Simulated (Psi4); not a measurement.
# BrF (bromine fluoride) at revPBE/cc-pVTZ

Aim: the vertical ionisation energy of BrF (bromine fluoride) at revPBE/cc-pVTZ, from 2 runs. 

Program for the calculation: Psi4 1.11.

2 further runs of the same task are left out: 2 that didn't finish.

**What was measured.**

NIST CCCBDB quotes, for the gas: dipole moment 1.42 D.

The results are compared with them further down.

## 1. Starting point

The species is BrF (2 atoms), meant as a singlet with charge 0. SMILES: `FBr`. The shape is that of a PBE0-D4/def2-TZVP optimisation.

Bond lengths: F1–Br2 1.754 Å.

## 2. Energy and forces at revPBE/cc-pVTZ

File input.dat:

```
memory 2200 mb

molecule molecule1 {
  0 1
  F      0.000000     0.000000     0.023210
  Br     0.000000     0.000000     1.776730
  symmetry c1
}

set {
  basis                cc-pVTZ
  puream               true
  e_convergence        1e-09
  d_convergence        1e-08
  scf_type             pk
  dft_radial_points    99
  dft_spherical_points 590
}

energy_value, wavefunction = gradient("revpbe", return_wfn=True)
oeprop(wavefunction, "MAYER_INDICES", "DIPOLE", "QUADRUPOLE")
```

Run with:

```bash
$ psi4 input.dat output.dat -n 1
```

output.dat:

```text
[...]
  Running in c1 symmetry.
[...]
  Nuclear repulsion =   95.060690132447888
[...]
  Multiplicity = 1
[...]
  Nalpha       = 22
  Nbeta        = 22
[...]
    Number of basis functions: 73
[...]
   @RKS iter   1: -2673.53018900210145   -1.26122e+00   1.58896e-02 ADIIS/DIIS
[...]
   @RKS iter  10: -2673.76701183927617   -7.73070e-12   4.73393e-09 DIIS
[...]
    Orbital Energies [Eh]
    ---------------------
    Doubly Occupied:
       1A   -481.110224     2A    -61.889010     3A    -55.797435
       4A    -55.789681     5A    -55.789681     6A    -24.300707
       7A     -8.480116     8A     -6.362283     9A     -6.337828
      10A     -6.337828    11A     -2.560303    12A     -2.554159
      13A     -2.554159    14A     -2.536302    15A     -2.536302
      16A     -1.112266    17A     -0.725167    18A     -0.463526
      19A     -0.398281    20A     -0.398281    21A     -0.265793
      22A     -0.265793
[...]
  @RKS Final Energy: -2673.76701183927617
   => Energetics <=
    Nuclear Repulsion Energy =             95.0606901324478883
    One-Electron Energy =               -3909.2952659245402174
    Two-Electron Energy =                1241.9349487237252561
    DFT Exchange-Correlation Energy =    -101.4673847709090779
    Empirical Dispersion Energy =           0.0000000000000000
    VV10 Nonlocal Energy =                  0.0000000000000000
    Total Energy =                      -2673.7670118392761651
[...]
  -Total Gradient:
     Atom            X                  Y                   Z
    ------   -----------------  -----------------  -----------------
       1        0.000000000000     0.000000000000     0.020099681456
       2        0.000000000001     0.000000000001    -0.020087827328
[...]
 Multipole Moments:
 ------------------------------------------------------------------------------------
     Multipole            Electronic (a.u.)      Nuclear  (a.u.)        Total (a.u.)
 ------------------------------------------------------------------------------------
 L = 1.  Multiply by 2.5417464519 to convert [e a0] to [Debye]
 Dipole X            :          0.0000000            0.0000000            0.0000000
 Dipole Y            :         -0.0000000            0.0000000           -0.0000000
 Dipole Z            :          2.0021273           -1.5337389            0.4683884
 Magnitude           :                                                    0.4683884
 L = 2.  Multiply by 1.3450342976 to convert [e a0^2] to [Debye ang]
 Quadrupole XX       :        -17.2220010            0.0000000          -17.2220010
 Quadrupole XY       :          0.0000000            0.0000000            0.0000000
[...]
```

Run time: 2.5 min. Hardware: 1 thread of Intel Xeon at 2.50GHz (Skylake/Cascade Lake), shared host; peak memory 1.3 GiB.

## 3. The doublet cation: the energy at U-revPBE/cc-pVTZ

File input.json:

```json
{
 "schema_name": "qcschema_input",
 "schema_version": 1,
 "molecule": {
  "schema_name": "qcschema_molecule",
  "schema_version": 2,
  "symbols": ["F", "Br"],
  "geometry": [0.0, 0.0, 0.04386054, 0.0, 0.0, 3.3575331],
  "molecular_charge": 1,
  "molecular_multiplicity": 2,
  "fix_symmetry": "c1"
 },
 "driver": "energy",
 "model": {
  "method": "revpbe",
  "basis": "cc-pVTZ"
 },
 "keywords": {
  "reference": "uks",
  "puream": true,
  "e_convergence": 1e-09,
  "d_convergence": 1e-08,
  "scf_type": "pk",
  "dft_radial_points": 99,
  "dft_spherical_points": 590,
  "maxiter": 100,
  "scf_properties": ["LOWDIN_CHARGES", "MULLIKEN_CHARGES", "WIBERG_LOWDIN_INDICES"]
 }
}
```

Run with:

```bash
$ psi4 --qcschema input.json -n 1 --memory 2200MB
```

stdout:

```text
[...]
  Running in c1 symmetry.
[...]
  Nuclear repulsion =   95.060690003722030
[...]
  Multiplicity = 2
[...]
  Nalpha       = 22
  Nbeta        = 21
[...]
    Number of basis functions: 73
[...]
   @UKS iter   1: -2673.18559778545887   -9.16631e-01   1.41654e-02 DIIS/ADIIS
[...]
   @UKS iter  12: -2673.34564435692937   -3.63798e-12   3.70639e-09 DIIS
[...]
   @S^2 Observed:                7.520091410E-01
[...]
    Orbital Energies [Eh]
    ---------------------
    Alpha Occupied:
       1A   -481.498341     2A    -62.273558     3A    -56.181078
       4A    -56.179509     5A    -56.172389     6A    -24.657021
       7A     -8.863207     8A     -6.740559     9A     -6.733523
      10A     -6.713630    11A     -2.943468    12A     -2.942949
      13A     -2.928071    14A     -2.923354    15A     -2.919663
      16A     -1.448932    17A     -1.086278    18A     -0.795577
      19A     -0.745254    20A     -0.719210    21A     -0.634270
      22A     -0.595331
    Alpha Virtual:
      23A     -0.488468    24A     -0.059912    25A     -0.043570
[...]
  @UKS Final Energy: -2673.34564435692937
   => Energetics <=
    Nuclear Repulsion Energy =             95.0606900037220299
    One-Electron Energy =               -3893.2202040079637300
    Two-Electron Energy =                1225.9161083870576476
    DFT Exchange-Correlation Energy =    -101.1022387397452462
    Empirical Dispersion Energy =           0.0000000000000000
    VV10 Nonlocal Energy =                  0.0000000000000000
    Total Energy =                      -2673.3456443569293697
[...]
 Multipole Moments:
 ------------------------------------------------------------------------------------
     Multipole            Electronic (a.u.)      Nuclear  (a.u.)        Total (a.u.)
 ------------------------------------------------------------------------------------
 L = 1.  Multiply by 2.5417464519 to convert [e a0] to [Debye]
 Dipole X            :          0.0000000            0.0000000            0.0000000
 Dipole Y            :         -0.0000000            0.0000000           -0.0000000
 Dipole Z            :          2.0547010           -1.5337389            0.5209621
 Magnitude           :                                                    0.5209621
[...]
  Mulliken Charges: (a.u.)
   Center  Symbol    Alpha    Beta     Spin     Total
       1     F     4.59667  4.40178  0.19489  0.00156
       2    BR    17.40333 16.59822  0.80511  0.99844
   Total alpha = 22.00000, Total beta = 21.00000, Total charge =  1.00000
  Lowdin Charges: (a.u.)
   Center  Symbol    Alpha    Beta     Spin     Total
       1     F     4.55893  4.35702  0.20191  0.08406
       2    BR    17.44107 16.64298  0.79809  0.91594
  Total alpha = 22.00000, Total beta = 21.00000, Total charge =  1.00000
[...]
```

The result, in JSON:

```text
{
 "driver": "energy",
 "model": {
  "method": "revpbe",
  "basis": "cc-pVTZ"
 },
 "success": true,
 "return_result": -2673.3456443569294,
 "properties": {
  "calcinfo_nbasis": 73,
  "calcinfo_nmo": 73,
  "calcinfo_nalpha": 22,
  "calcinfo_nbeta": 21,
  "calcinfo_natom": 2,
  "nuclear_repulsion_energy": 95.06069000372203,
  "return_energy": -2673.3456443569294,
  "scf_one_electron_energy": -3893.2202040079637,
  "scf_two_electron_energy": 1225.9161083870576,
  "scf_xc_energy": -101.10223873974525,
  "scf_dipole_moment": [8.862500794359312e-15, -1.1597637981447058e-14, 0.5209621132396762],
  "scf_total_energy": -2673.3456443569294,
  "scf_iterations": 12
 }
}
```

Wall time 53 s (1 thread of Intel Xeon at 2.50GHz (Skylake/Cascade Lake), shared host); peak memory 1.3 GiB.

## 4. Summary of results

Level: revPBE/cc-pVTZ.

| quantity | value |
| --- | --- |
| singlet BrF: total energy | -2673.76701 Eh |
| singlet BrF: dipole moment | 1.19 D |
| singlet BrF: HOMO energy | -7.23 eV |
| singlet BrF: LUMO energy | -4.29 eV |
| singlet BrF: HOMO–LUMO gap | 2.95 eV |
| singlet BrF: largest force on an atom | 1.034 eV/Å |
| doublet cation: total energy | -2673.34564 Eh |
| doublet cation: HOMO energy (highest over α and β) | -15.90 eV |
| doublet cation: LUMO energy (lowest over α and β) | -15.70 eV |
| doublet cation: ⟨S²⟩ | 0.752 |
| vertical ionisation energy (to the doublet cation) | 11.466 eV |

The vertical ionisation energy comes to 11.47 eV (1106 kJ/mol). The largest force (singlet BrF) is 1.03 eV/Å: the shape isn't a stationary point for this species at this level. The negative HOMO energy of the first species, 7.23 eV, lies 4.23 eV below that difference. At revPBE/cc-pVTZ: Experiment gives 1.42 D for the dipole moment (NIST CCCBDB), so the computed value is 0.23 D (16 %) too low.
